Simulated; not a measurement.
# CoPtO2 (R-3m): equation of state

How stiff is CoPtO2 (R-3m)? Energies and pressures are computed at volumes on both sides of the relaxed cell and fitted.

Computed with an electronic-structure code (DFT PBE+U (U_eff = 3.3 eV on Co 3d), scalar-relativistic, plane waves, PAW, unless a step's input says otherwise).

These runs use a low cutoff (300 eV) and a coarse mesh on purpose, to show what cheap settings give: their numbers aren't properties of the material.

### Step 1. Starting point

The structure is trigonal, space group R-3m (No. 166). Conventional cell: a = 2.846 Å, b = 2.846 Å, c = 17.856 Å, α = 90.00°, β = 90.00°, γ = 120.00°. Co (site symmetry -3m) has 6 O at 1.91 Å as nearest neighbours. Around Pt (site symmetry -3m) lie 2 O at 2.00 Å. O (site symmetry 3m) is surrounded by 3 Co at 1.91 Å and 1 Pt at 2.00 Å.

Structure file:

```
CELL_PARAMETERS angstrom
1.42294 0.82154 5.95208
-1.42294 0.82154 5.95208
0.00000 -1.64307 5.95208
ATOMIC_POSITIONS crystal
Co 0.50000 0.50000 0.50000
Pt 0.00000 0.00000 0.00000
O 0.88783 0.88783 0.88783
O 0.11217 0.11217 0.11217
```

An earlier run at PBE+U (U_eff = 3.3 eV on Co 3d) left this cell at 10.437 Å³/atom and 0.00 GPa (8×8×8 mesh).

Volume factors to run: 0.980, 1.020, 0.960, 1.040.

### Step 2. At 0.980 of the relaxed volume

Contents of input.yaml:

```yaml
crystal:
  lattice:
    - [1.4133942316, 0.8160235401, 5.9121308085]
    - [-1.4133942316, 0.8160235401, 5.9121308085]
    - [0.0, -1.6320470801, 5.9121308085]
  atoms:
    - { symbol: Co, position: [0.5, 0.5, 0.5], spin: 0.05 }
    - { symbol: Pt, position: [0.0, 0.0, 0.0], spin: 0.05 }
    - { symbol: O, position: [0.8878292146, 0.8878292146, 0.8878292146] }
    - { symbol: O, position: [0.1121707854, 0.1121707854, 0.1121707854] }
basis:
  ecutwfc: 300
  ecutrho_ratio: 4
kpoints:
  mp_grid: { grid: [8, 8, 8] }
hamiltonian:
  xc: pbe
  hubbard:
    sites:
      - { species: Co, l: d, u_eff: 3.3, starting_ns: start.occupation_matrices }
    ns_hold: { iters: 6 }
scf:
  occupations: { method: gaussian, width: 0.05 }
  lower_state_search: "off"
output:
  forces: true
  stress: true
  eigenvalues: true
  populations: true
magnetization:
  spin_polarized: true
relax:
  f_tol: 0.01
  max_steps: 40
  cell: { stress_tol: 0.1, fix: [volume] }
```

start.occupation_matrices holds the open shells' occupation matrices from the neighbouring geometry.

Started as:

```sh
dft run input.yaml --threads 2 --pin off --max-ram 5120MiB --backend cpu --events-out ev --progress --plain --runs-dir out
```

The program printed:

```text
Warning: basis.ecutwfc = 300 eV is below the records' recommended 420 eV, and the density's cutoff is lower with it unless basis.ecutrho_ratio is high enough to keep the records' density cutoff: compare with a run at a higher cutoff
Warning: basis.ecutrho_ratio = 4 (ecutrho = 1200 eV) is below the records' recommended 1680 eV
Warning: RAYON_NUM_THREADS=2 ignored (pool sized by the plan → 2); use --threads N
basis.fft_grid_basis auto: the FFT boxes are laid along the combinations [[1, 0, -1], [0, 1, -1], [0, 0, 1]] of the cell's own vectors, 2.827, 2.827 and 6.133 Å long. The dense box has 16×16×36 points. Along the cell's own vectors, as sized, it would have 36×36×36, 5.06 times as many. Of the 12 symmetry operations that the crystal satisfies within crystal.symmetry.tolerance (time reversal apart; of a slab, those that keep its plane) the dense box along the cell's own vectors carries 12, and the one as laid loses 8 of those. basis.fft_grid_basis: typed keeps the cell's own vectors: state it where this run's energies or levels are differenced outside the engine with another run's, or held beside a run that keeps those vectors.
Co: projections on atomic orbitals take those of the free atom [Ne] 3s2 3p6 3d7 4s2, of charge +0.00 (hamiltonian.pseudopotentials.projection_atoms); the dataset's partial waves leave at most 1.4e-6 of an orbital's norm unspanned inside its sphere
Pt: projections on atomic orbitals take those of the free atom [Kr 4d10 4f14] 5s2 5p6 5d9 6s1, of charge +0.00 (hamiltonian.pseudopotentials.projection_atoms); the dataset's partial waves leave at most 9.1e-5 of an orbital's norm unspanned inside its sphere
O: projections on atomic orbitals take those of the free atom [He] 2s2 2p4, of charge +0.00 (hamiltonian.pseudopotentials.projection_atoms); the dataset's partial waves leave at most 1.9e-8 of an orbital's norm unspanned inside its sphere
hamiltonian.hubbard.sites[].starting_ns: atoms 0 take their starting occupation matrices from start.occupation_matrices, whose run converged (SHA-256 )
Engine: dft, aarch64-unknown-linux-gnu
Pseudopotentials: kind: paw
Pseudopotential: Co, paw, valence charge 17, recommended cutoff 420 eV (normal), Co.paw
Pseudopotential: Pt, paw, valence charge 18, recommended cutoff 420 eV (normal), Pt.paw
Pseudopotential: O, paw, valence charge 6, recommended cutoff 420 eV (normal), O.paw
Functional definition: PBE
  parameter kappa = 0.804
  parameter beta = 0.06672455060314922
  exchange = pbe_x(kappa = kappa, mu = beta*pi^2/3)
  correlation = pbe_c(beta = beta)
Crystal: 4 atoms, lattice volume = 40.913 Å³
Basis set: ecut = 300 eV, 473 PW (Γ), FFT grids on a1−a3, a2−a3, a3, exchange–correlation on 32×32×72 points (8 copies of the dense FFT grid, shifted against one another)
Bands: 29, of which v1, the nominal top of the filled ones, is band 24 counted from 1 (23 counted from 0)
Symmetry: 12 space group operations
Space group: R-3m (ITA 166), of the structure as read, at distance tolerance 3.4e-5 Å
Magnetic group: BNS 166.97 (UNI 1327), of the structure as read, at distance tolerance 3.4e-5 Å
k-points: 65 of 512
Non-local potential: Co, projectors of the file, l = 0: 3, l = 1: 2, l = 2: 3, l = 3: 1
Non-local potential: Pt, projectors of the file, l = 0: 3, l = 1: 2, l = 2: 2, l = 3: 1
Non-local potential: O, projectors of the file, l = 0: 2, l = 1: 2, l = 2: 1
PAW form: soft (Blöchl's): semilocal exchange-correlation on the pseudo side does not see the compensation charge
PAW one-centre angular grid: Co, 590 points (default); XC on 64 Gauss nodes
PAW one-centre angular grid: Pt, 590 points (default); XC on 64 Gauss nodes
PAW one-centre angular grid: O, 110 points (default); XC on 64 Gauss nodes
Initial density: superposition of atomic densities (chi_scale 0.1, normalization cell, long waves kept (reshape's long-wave potential 0.27 eV rms))
Starting moments: Σ|m| = 0.1 μB on 2 of 4 sites
Initial wavefunctions: pseudopotential atomic-orbital guess
Functional: x = pbe(κ = 0.804, μ = 0.2195149727645171), c = pbe(β = 0.06672455060314922)
SCF iter   1: F=—  HF=-18783.700036 eV  |F-HF|=—  |Δ(HF+E_count)|=         —  Δρ=2.06e-1 (↑2.02e-1 ↓2.06e-1)  dr2=8.11e1  dr2_m=3.61e-3  M=0.022 μB ∫|m|=0.023 μB  β_m=0.30  ethr=3.10e-3  ⟨swp⟩=5.4  Hψ=13077  notcnv=0
preconditioner: auto → Kerker (q_TF=auto, 2.792 Å⁻¹)  [metal: Δε(μ)=0.017 eV  Ē_g=11.365 eV  σ=0.050 eV  W_gap=0.19  n_scr=16 (ndim 8)  ℏωp=32.3 eV  f_vac=0.000  D(μ)=1.90/eV (n_scr^D=16)]
spin=Collinear: Kerker preconditioning applied to the charge; magnetization (m = ρ↑ − ρ↓) channel mixes plain (no charge-response kernel on spin).
SCF iter   2: F=—  HF=-18780.306320 eV  |F-HF|=—  |Δ(HF+E_count)|=    3.39e0  Δρ=1.05e-1 (↑1.05e-1 ↓1.03e-1)  dr2=7.77e0  dr2_m=1.15e-3  M=0.032 μB ∫|m|=0.033 μB  β_m=0.30  ethr=3.10e-3  ⟨swp⟩=3.0  Hψ=9084  notcnv=0  defer=144
SCF iter   3: F=—  HF=-18779.256051 eV  |F-HF|=—  |Δ(HF+E_count)|=    1.05e0  Δρ=4.70e-2 (↑4.70e-2 ↓4.54e-2)  dr2=8.98e-1  dr2_m=1.65e-3  M=0.019 μB ∫|m|=0.024 μB  β_m=0.30  ethr=3.10e-3  ⟨swp⟩=2.0  Hψ=8138  notcnv=0  defer=168
SCF iter   4: F=—  HF=-18779.088716 eV  |F-HF|=—  |Δ(HF+E_count)|=   1.67e-1  Δρ=2.07e-2 (↑1.84e-2 ↓2.07e-2)  dr2=5.24e-1  dr2_m=8.63e-4  M=0.018 μB ∫|m|=0.024 μB  β_m=0.30  ethr=1.91e-3  ⟨swp⟩=2.0  Hψ=8004  notcnv=0  defer=166
SCF iter   5: F=—  HF=-18779.028601 eV  |F-HF|=—  |Δ(HF+E_count)|=   6.01e-2  Δρ=9.77e-3 (↑9.77e-3 ↓8.61e-3)  dr2=1.13e-1  dr2_m=4.84e-4  M=0.018 μB ∫|m|=0.022 μB  β_m=0.30  ethr=1.12e-3  ⟨swp⟩=2.0  Hψ=4965  notcnv=0  defer=166
SCF iter   6: F=—  HF=-18779.027041 eV  |F-HF|=—  |Δ(HF+E_count)|=   1.56e-3  Δρ=9.46e-3 (↑8.13e-3 ↓9.46e-3)  dr2=7.10e-2  dr2_m=2.66e-4  M=0.018 μB ∫|m|=0.021 μB  β_m=0.30  ethr=2.40e-4  ⟨swp⟩=2.3  Hψ=6840  notcnv=0  defer=166
SCF iter   7: F=—  HF=-18779.017507 eV  |F-HF|=—  |Δ(HF+E_count)|=   9.53e-3  Δρ=4.01e-3 (↑4.01e-3 ↓3.16e-3)  dr2=2.97e-2  dr2_m=1.52e-4  M=0.018 μB ∫|m|=0.020 μB  β_m=0.30  ethr=1.51e-4  ⟨swp⟩=2.0  Hψ=6815  notcnv=0  defer=166
Mixer restart at iter 7: flushing history
spin-set hold released at iteration 7 (site moments contracting): the magnetisation degrees of freedom join the quasi-Newton model from the next iteration; the mixer history was flushed
SCF iter   8: F=—  HF=-18779.015256 eV  |F-HF|=—  |Δ(HF+E_count)|=         —  Δρ=2.02e-3 (↑1.94e-3 ↓2.02e-3)  dr2=1.05e-2  dr2_m=8.31e-5  M=0.018 μB ∫|m|=0.019 μB  β_m=0.30  ethr=6.32e-5  ⟨swp⟩=2.0  Hψ=4348  notcnv=0  defer=166
SCF iter   9: F=—  HF=-18779.014898 eV  |F-HF|=—  |Δ(HF+E_count)|=   3.58e-4  Δρ=1.48e-3 (↑1.40e-3 ↓1.48e-3)  dr2=6.73e-3  dr2_m=4.64e-5  M=0.017 μB ∫|m|=0.019 μB  β_m=0.65  ethr=2.23e-5  ⟨swp⟩=1.0  Hψ=3878  notcnv=0  defer=166
SCF iter  10: F=—  HF=-18779.014463 eV  |F-HF|=—  |Δ(HF+E_count)|=   4.35e-4  Δρ=6.21e-4 (↑5.66e-4 ↓6.21e-4)  dr2=1.38e-3  dr2_m=6.93e-7  M=0.017 μB ∫|m|=0.017 μB  β_m=0.76  ethr=1.43e-5  ⟨swp⟩=1.1  Hψ=3772  notcnv=0  defer=166
SCF iter  11: F=—  HF=-18779.014291 eV  |F-HF|=—  |Δ(HF+E_count)|=   1.72e-4  Δρ=9.81e-4 (↑9.22e-4 ↓9.81e-4)  dr2=1.08e-3  dr2_m=6.52e-7  M=0.017 μB ∫|m|=0.018 μB  β_m=0.60  ethr=2.93e-6  ⟨swp⟩=2.1  Hψ=5363  notcnv=0  defer=166
SCF iter  12: F=—  HF=-18779.014190 eV  |F-HF|=—  |Δ(HF+E_count)|=   1.01e-4  Δρ=2.01e-4 (↑1.83e-4 ↓2.01e-4)  dr2=7.15e-5  dr2_m=8.56e-7  M=0.017 μB ∫|m|=0.018 μB  β_m=0.80  ethr=2.30e-6  ⟨swp⟩=2.0  Hψ=3889  notcnv=0  defer=166
SCF iter  13: F=—  HF=-18779.014184 eV  |F-HF|=—  |Δ(HF+E_count)|=   5.32e-6  Δρ=1.69e-4 (↑1.65e-4 ↓1.69e-4)  dr2=4.98e-5  dr2_m=7.23e-9  M=0.016 μB ∫|m|=0.018 μB  β_m=0.83  ethr=1.52e-7  ⟨swp⟩=2.0  Hψ=5180  notcnv=0  defer=166
SCF iter  14: F=—  HF=-18779.014180 eV  |F-HF|=—  |Δ(HF+E_count)|=   4.74e-6  Δρ=5.57e-5 (↑5.57e-5 ↓5.42e-5)  dr2=3.12e-6  dr2_m=4.75e-9  M=0.016 μB ∫|m|=0.018 μB  β_m=0.92  ethr=1.06e-7  ⟨swp⟩=2.0  Hψ=3895  notcnv=0  defer=166
SCF iter  15: F=—  HF=-18779.014180 eV  |F-HF|=—  |Δ(HF+E_count)|=   1.94e-7  Δρ=1.90e-5 (↑1.90e-5 ↓1.90e-5)  dr2=3.58e-7  dr2_m=4.12e-9  M=0.016 μB ∫|m|=0.017 μB  β_m=0.92  ethr=6.64e-9  ⟨swp⟩=2.7  Hψ=5565  notcnv=0  defer=166
iter 16 did not close the SCF: its close was put off for a magnetic moment that had not settled (scf_convergence_deferred on its scf_iter line)
SCF iter  16: F=-18779.014180 eV  HF=-18779.014180 eV  |F-HF|=2.21e-8  |Δ(HF+E_count)|=   2.24e-8  Δρ=6.15e-6 (↑5.74e-6 ↓6.15e-6)  dr2=3.13e-8  dr2_m=3.77e-9  M=0.016 μB ∫|m|=0.017 μB  β_m=0.96  ethr=2.13e-10  ⟨swp⟩=9.2  Hψ=14653  notcnv=0
iter 17 did not close the SCF: its close was put off for a magnetic moment that had not settled (scf_convergence_deferred on its scf_iter line)
SCF iter  17: F=-18779.014180 eV  HF=-18779.014180 eV  |F-HF|=5.31e-10  |Δ(HF+E_count)|=   2.83e-9  Δρ=3.40e-6 (↑3.40e-6 ↓3.29e-6)  dr2=2.26e-9  dr2_m=3.44e-9  M=0.016 μB ∫|m|=0.017 μB  β_m=0.98  ethr=6.67e-11  ⟨swp⟩=1.9  Hψ=11248  notcnv=0
iter 18 did not close the SCF: its close was put off for a magnetic moment that had not settled (scf_convergence_deferred on its scf_iter line)
SCF iter  18: F=-18779.014180 eV  HF=-18779.014180 eV  |F-HF|=2.18e-10  |Δ(HF+E_count)|=   6.00e-9  Δρ=3.22e-6 (↑3.22e-6 ↓2.84e-6)  dr2=1.66e-9  dr2_m=3.00e-9  M=0.016 μB ∫|m|=0.017 μB  β_m=0.99  ethr=4.80e-12  ⟨swp⟩=1.0  Hψ=10226  notcnv=0
iter 19 did not close the SCF: its close was put off for a magnetic moment that had not settled (scf_convergence_deferred on its scf_iter line)
SCF iter  19: F=-18779.014180 eV  HF=-18779.014180 eV  |F-HF|=3.09e-9  |Δ(HF+E_count)|=   1.80e-8  Δρ=3.17e-6 (↑2.67e-6 ↓3.17e-6)  dr2=4.74e-9  dr2_m=1.78e-9  M=0.015 μB ∫|m|=0.016 μB  β_m=1.00  ethr=3.53e-12  ⟨swp⟩=1.0  Hψ=11979  notcnv=0
iter 20 did not close the SCF: its close was put off for a magnetic moment that had not settled (scf_convergence_deferred on its scf_iter line)
SCF iter  20: F=-18779.014180 eV  HF=-18779.014180 eV  |F-HF|=4.87e-10  |Δ(HF+E_count)|=   2.00e-8  Δρ=1.67e-6 (↑1.51e-6 ↓1.67e-6)  dr2=9.04e-10  dr2_m=5.82e-10  M=0.014 μB ∫|m|=0.015 μB  β_m=0.89  ethr=3.53e-12  ⟨swp⟩=1.0  Hψ=12271  notcnv=0
iter 21 did not close the SCF: its close was put off for a magnetic moment that had not settled (scf_convergence_deferred on its scf_iter line)
SCF iter  21: F=-18779.014180 eV  HF=-18779.014180 eV  |F-HF|=1.46e-11  |Δ(HF+E_count)|=   7.02e-9  Δρ=8.80e-7 (↑8.80e-7 ↓7.30e-7)  dr2=1.70e-10  dr2_m=2.15e-10  M=0.013 μB ∫|m|=0.015 μB  β_m=0.94  ethr=1.92e-12  ⟨swp⟩=1.5  Hψ=12903  notcnv=0
iter 22 did not close the SCF: its close was put off for a magnetic moment that had not settled (scf_convergence_deferred on its scf_iter line)
SCF iter  22: F=-18779.014180 eV  HF=-18779.014180 eV  |F-HF|=5.46e-11  |Δ(HF+E_count)|=   2.81e-9  Δρ=5.00e-7 (↑4.52e-7 ↓5.00e-7)  dr2=2.26e-11  dr2_m=7.88e-11  M=0.013 μB ∫|m|=0.014 μB  β_m=0.97  ethr=1.00e-12  ⟨swp⟩=1.1  Hψ=12322  notcnv=0
SCF iter  23: F=-18779.014180 eV  HF=-18779.014180 eV  |F-HF|=7.28e-12  |Δ(HF+E_count)|=   1.15e-9  Δρ=2.58e-7 (↑2.58e-7 ↓1.81e-7)  dr2=1.42e-11  dr2_m=1.63e-11  M=0.013 μB ∫|m|=0.014 μB  ethr=1.00e-12  ⟨swp⟩=1.0  Hψ=12209  notcnv=0
SCF 1 converged in 23 iterations: F = -18779.014180 eV  dr2 = 1.42e-11
relax step   1: F+E_penalty+E_count = -18779.01417973 eV  Δ(F+E_penalty+E_count) = +0.000e0 eV  max|allowed force component| = 1.855e-2 eV/Å  Δτ_max = 0.0000 Å  P = +5.002 GPa  Ω = 40.913 Å³  fix = [volume]  reactions: volume +5.002 GPa  (23 SCF iters, dr2 threshold 1.00e-7 eV, accepted)
[... from here on, the SCF cycles and remarks between the steps are left out ...]
relax step   2: F+E_penalty+E_count = -18779.01528802 eV  Δ(F+E_penalty+E_count) = -1.108e-3 eV  max|allowed force component| = 3.304e-2 eV/Å  Δτ_max = 0.0029 Å  P = +4.549 GPa  Ω = 40.913 Å³  energy of the carried Pulay correction = -5.764e-15 eV  fix = [volume]  reactions: volume +4.549 GPa  (18 SCF iters, dr2 threshold 4.00e-7 eV, accepted)
relax step   3: F+E_penalty+E_count = -18779.01549668 eV  Δ(F+E_penalty+E_count) = -2.087e-4 eV  max|allowed force component| = 1.865e-2 eV/Å  Δτ_max = 0.0004 Å  P = +4.670 GPa  Ω = 40.913 Å³  fix = [volume]  reactions: volume +4.670 GPa  (12 SCF iters, dr2 threshold 4.00e-7 eV, accepted)
relax step   4: F+E_penalty+E_count = -18779.01550813 eV  Δ(F+E_penalty+E_count) = -1.146e-5 eV  max|allowed force component| = 5.022e-4 eV/Å  Δτ_max = 0.0006 Å  P = +4.658 GPa  Ω = 40.913 Å³  fix = [volume]  reactions: volume +4.658 GPa  (12 SCF iters, dr2 threshold 2.17e-8 eV, accepted)
relax step   5: F+E_penalty+E_count = -18779.02134727 eV  Δ(F+E_penalty+E_count) = -5.839e-3 eV  max|allowed force component| = 8.930e-3 eV/Å  Δτ_max = 0.0000 Å  P = +4.633 GPa  Ω = 40.913 Å³  fix = [volume]  reactions: volume +4.633 GPa  stress off target by 3.02e-1 GPa on what of the cell is left free  SCF on the basis re-selected at this cell (its energy is not comparable with the rows above)  (17 SCF iters)
relax step   6: F+E_penalty+E_count = -18779.02147251 eV  Δ(F+E_penalty+E_count) = -1.252e-4 eV  max|allowed force component| = 3.492e-4 eV/Å  Δτ_max = 0.0000 Å  P = +4.602 GPa  Ω = 40.913 Å³  energy of the carried Pulay correction = +1.052e-4 eV  fix = [volume]  reactions: volume +4.602 GPa  (7 SCF iters, dr2 threshold 2.27e-7 eV, accepted)
relax step   7: F+E_penalty+E_count = -18779.02007454 eV  Δ(F+E_penalty+E_count) = +1.398e-3 eV  max|allowed force component| = 5.718e-4 eV/Å  Δτ_max = 0.0000 Å  P = +4.604 GPa  Ω = 40.913 Å³  fix = [volume]  reactions: volume +4.604 GPa  stress off target by 1.35e-1 GPa on what of the cell is left free  SCF on the basis re-selected at this cell (its energy is not comparable with the rows above)  (12 SCF iters)
relax step   8: F+E_penalty+E_count = -18779.02012586 eV  Δ(F+E_penalty+E_count) = -5.132e-5 eV  max|allowed force component| = 2.551e-6 eV/Å  Δτ_max = 0.0001 Å  P = +4.585 GPa  Ω = 40.913 Å³  energy of the carried Pulay correction = +4.685e-5 eV  fix = [volume]  reactions: volume +4.585 GPa  (9 SCF iters, dr2 threshold 4.57e-8 eV, accepted)
relax step   9: F+E_penalty+E_count = -18779.02120873 eV  Δ(F+E_penalty+E_count) = -1.083e-3 eV  max|allowed force component| = 7.541e-4 eV/Å  Δτ_max = 0.0000 Å  P = +4.580 GPa  Ω = 40.913 Å³  fix = [volume]  reactions: volume +4.580 GPa  stress off target by 6.23e-2 GPa on what of the cell is left free  SCF on the basis re-selected at this cell (its energy is not comparable with the rows above)  (12 SCF iters)
basis re-selected at this cell: Δ(F+E_penalty+E_count) = -1.083e-3 eV, ΔP = -0.006 GPa vs the last step (what re-selecting the basis moved, of the pressure what is left beyond the Pulay correction that the steps carried, after the strain that the cell walked since its last selection, with what the two solves' SCF thresholds leave and, on support functions, any second-order correction that the steps lacked; it is no measure of the basis error at this ecutwfc). This SCF's stress stands 6.23e-2 GPa from its target on what of the cell is left free (relax.cell.stress_tol is 1.00e-1 GPa) and its largest allowed force component is 7.54e-4 eV/Å (relax.f_tol is 1.00e-2 eV/Å): within both
SCF converged after 12 iterations
Magnetization: 0.0116 μB (23.5058 up, 23.4942 down)
Absolute magnetization: 0.0126 μB (∫|ρ↑−ρ↓|, with the PAW one-centre terms)
Spin contamination: 0.0000 ħ² per cell (⟨S²⟩ above its minimum at these occupations)
Per-site moments (μB) at R_I (Å): [(-0.0004466304783142949, 0.7828023646217203), (0.008044441311786147, 0.8222507633751573), (0.00022263200143661803, 0.7828023646217207), (0.0002226320014366266, 0.7828023646217203)]
Free energy (F): -18779.021209 eV
Harris-Foulkes:  -18779.021209 eV  (|F-HF|=6.55e-11)
Internal energy: -18779.018241 eV  (E = F + TS)
E sigma→0 (E₀):  -18779.019725 eV
Entropy (-TS):   -0.002968 eV (-0.742 meV/atom)
Fermi energy:    16.237895 eV
--- Per-component energies (eV) ---
  E_band       = -485.372866
  E_kinetic    = 1447.337645
  E_local      = -5681.886425  (includes V_loc(G=0)·N_el)
  E_nonlocal   = 759.782207
  E_hartree    = 2281.598009
  E_xc         = -568.262537
  E_vxc        = -696.322703  (∫ρ·V_xc dr)
  E_hubbard    = 1.650595  (on-site DFT+U / exact-exchange correction)
  E_vhub       = -8.925884  (the Hubbard potential's part of the band-sum identity)
  E_paw        = -11294.210804  (= ΣΔE_a)
  E_vpaw       = -868.571874  (= ΣTr[D̂ρ^β])
  E_aug_tail   = 0.018245  (compensation charges beyond the density's cutoff)
  E_ewald      = -5725.045176
  E_smearing   = -0.002968  (= −TS)
  E_closure    = -0.000000  (closes the sum)
  Σ components = -18779.021209   (vs F -18779.021209, Δ=0.00e0)
--- Specified on-site occupations, and those of the state reported ---
  electrons in the specified blocks: 7.4060 specified, 7.4103 found
  site 0 (l=d) ↑: largest change of an orbital's occupation 0.0027; electrons 3.7027 specified, 3.7049 found; spectral distance 0.0021
  site 0 (l=d) ↓: largest change of an orbital's occupation 0.0027; electrons 3.7033 specified, 3.7054 found; spectral distance 0.0021
--- Forces (eV/Å), atoms counted from 1 ---
  atom   1  Co     0.00000000     0.00000000    -0.00000000
  atom   2  Pt    -0.00000000     0.00000000     0.00000000
  atom   3  O     -0.00000000    -0.00000000    -0.00075411
  atom   4  O      0.00000000     0.00000000     0.00075411
  max |Σ_I F_I| component: 1.08e-19 eV/Å
--- Stress (GPa, compression-positive) ---
        4.548618       0.000000      -0.000000
        0.000000       4.548618       0.000000
       -0.000000       0.000000       4.642116
  P = ⅓ Tr σ = 4.5798 GPa (45.798 kbar)
--- Band table (eV; the first three rows and the last of 130) ---
  k-point 0 ↑: bands = ["-82.2744", "-79.3682", "-42.6765", "-42.6765", "-42.6360", "-36.8269", "-36.1173", "-36.1173", "-5.0511", "-3.1341", "6.7274", "9.4822", "10.0890", "10.0890", "12.0493", "13.1446", "13.1446", "13.3810", "13.3810", "13.4088", "13.4088", "13.5941", "14.9467", "14.9467", "18.5501", "18.5501", "19.3606", "22.1279", "25.6112"]
[... 3 lines left out ...]
Occupation matrices written to <dir>
--- Relaxed structure (6 steps of the walk, 6 accepted, 3 SCFs on fresh bases) ---
  F+E_penalty+E_count = -18779.02120873 eV   max|allowed force component| = 7.541e-4 eV/Å   (the final SCF, on the basis selected at the relaxed cell)
  cell:  # Å, volume = 40.9130 Å³
    - [1.4109023641519656, 0.8145848597601423, 5.933032688428254]
    - [-1.4109023641519656, 0.8145848597601423, 5.933032688428254]
    - [-1.0864256924589266e-33, -1.6291697194701085, 5.9330326884351425]
  atoms:
    - { symbol: Co, position: [0.49999999999999994, 0.49999999999999994, 0.49999999999999994] }
    - { symbol: Pt, position: [2.5029820818007243e-33, 2.568230299664886e-33, -5.016919211287813e-33] }
    - { symbol: O, position: [0.8880092026782642, 0.8880092026782642, 0.8880092026782642] }
    - { symbol: O, position: [0.11199079732173572, 0.11199079732173572, 0.11199079732173571] }
--- Löwdin populations: 4 sites ---
  site symbol       q [e]    m [muB]
     0     Co     15.9407    -0.0005
     1     Pt     17.5327     0.0115
     2      O      6.6717     0.0003
     3      O      6.6717     0.0003
  spilling = 0.003898 (of n_electrons = 47.000000)
```

Wall time 45 s (2 threads of Arm Neoverse V2, shared host); peak memory 0.41 GiB.

How the relaxation went:

| step | energy from step 1 (meV/atom) | largest force component (eV/Å) | pressure (GPa) | volume (Å³/atom) |
| --- | --- | --- | --- | --- |
| 1 | 0.0 | 0.019 | 5.00 | 10.228 |
| 2 | -0.3 | 0.033 | 4.55 | 10.228 |
| 3 | -0.3 | 0.019 | 4.67 | 10.228 |
| 4 | -0.3 | 0.001 | 4.66 | 10.228 |
| 5 | -1.8 | 0.009 | 4.63 | 10.228 |
| 6 | -1.8 | 0.000 | 4.60 | 10.228 |
| 7 | -1.5 | 0.001 | 4.60 | 10.228 |
| 8 | -1.5 | 0.000 | 4.59 | 10.228 |
| 9 | -1.8 | 0.001 | 4.58 | 10.228 |

Step 1 is the start. Steps 5, 7 repeat a cell on a basis chosen anew, so the energy can jump there without a move. Step 9 repeats the geometry before it on a plane-wave basis chosen anew for the final cell, which shifts the energy by -0.3 meV/atom. The run keeps the 12 symmetry operations that it found, so it can't reach a distortion that breaks them.

This gives: volume 10.228 Å³/atom, pressure 4.58 GPa, no gap, no moment left.

[end of part 1 of 4]
